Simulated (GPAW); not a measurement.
**ReOs in GPAW: convergence with plane-wave cutoff (eV)**

The system is ReOs.

```xyz
2
Lattice="2.7573 0.0000 0.0000 -1.3787 2.3879 0.0000 0.0000 0.0000 4.3824" Properties=species:S:1:pos:R:3 pbc="T T T"
Os    0.0000    0.0000    0.0000
Re    1.3787    0.7960    2.1912
```

The cell comes from a database or a generator and needn't be the stable form of this composition.

```yaml
Program: GPAW 26.7.0
Task: convergence study
Functional: r2SCAN
Potentials_or_basis: GPAW PAW data sets (gpaw-data 1.2.1)
Cutoff: 200 eV
Basis: pw
k_mesh: 8 × 8 × 5
Occupations: fermi-dirac, width 0.05 eV
Spin: no spin polarisation
```

These are the settings of the first run; the series varies plane-wave cutoff (eV), with any setting tied to it.

Hardware: 1 thread of Arm Neoverse V2, on a shared host.

```
plane-wave cutoff (eV)  energy less the tightest run, at zero smearing (meV/atom)  pressure (GPa)  SCF cycles  CPU time (s)  peak memory (GiB)
                   200                                                     464.44           -9.56          12            12               0.34
                   250                                                     346.44           -9.87          12            14               0.34
                   300                                                     226.35          -10.72          12            17               0.34
                   350                                                     105.63           -9.00          12            16               0.35
                   400                                                      41.78           -6.71          12            25               0.35
                   500                                                       6.07           -4.89          12            29               0.36
                   600                                                       1.04           -4.54          12            30               0.37
                   800                                                       0.30           -4.49          12            61               0.39
                  1000                                                       0.00           -4.49          12            80               0.41
```

Against the tightest run, the energy stays within 1 meV/atom from 800 on; the pressure stays within 0.1 GPa from 600 on. The tightest run that finished is the yardstick and may itself not be fully converged.

Caveat, for the tightest run too: the PAW data sets were made with another functional, which shifts forces and pressure a little. The run has no spin-orbit coupling, so splittings on Os, Re are missing.
